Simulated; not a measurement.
## SrMg: equation of state with PBE

The system is SrMg.

```
Sr Mg
1.0
     4.14889    0.00000    0.00000
     0.00000    6.09171    0.00000
     0.00000    0.00000    6.06517
Sr Mg
2 2
Direct
  0.50000 0.50000 0.09577
  0.00000 0.00000 0.90423
  0.00000 0.50000 0.58569
  0.50000 0.00000 0.41431
```

The cell comes from a database or a generator and needn't be the stable form of this composition.

| Item | Value |
| --- | --- |
| Program | unnamed code |
| Task | equation of state |
| Functional | PBE |
| Potentials or basis | built-in PAW |
| Cutoff | 420 eV |
| Density cutoff | 1680 eV |
| k mesh | 7 × 5 × 5 |
| Occupations | fermi-dirac, width 0.05 eV |
| Spin | no spin polarisation |

```
Equilibrium volume                        : 38.22 Å³/atom
Bulk modulus at fixed shape and positions : 16.3 GPa
Pressure derivative of the bulk modulus   : 3.6
```

Energy against volume, from the lowest point:
| volume (Å³/atom) | energy (meV/atom) |
| --- | --- |
| 36.023 | 7.02 |
| 36.790 | 2.87 |
| 37.556 | 0.59 |
| 38.323 | 0.00 |
| 39.089 | 0.97 |
| 39.855 | 3.34 |
| 40.622 | 7.00 |

All runs of the series together: 61 s on 2 threads of Intel(R) Xeon(R) Processor @ 2.50GHz (Skylake/Cascade Lake), with other jobs on the host.

Caveat: the cell was scaled at fixed shape and fractional positions, which overstates the stiffness of a crystal with free parameters, most of all of layers and chains.
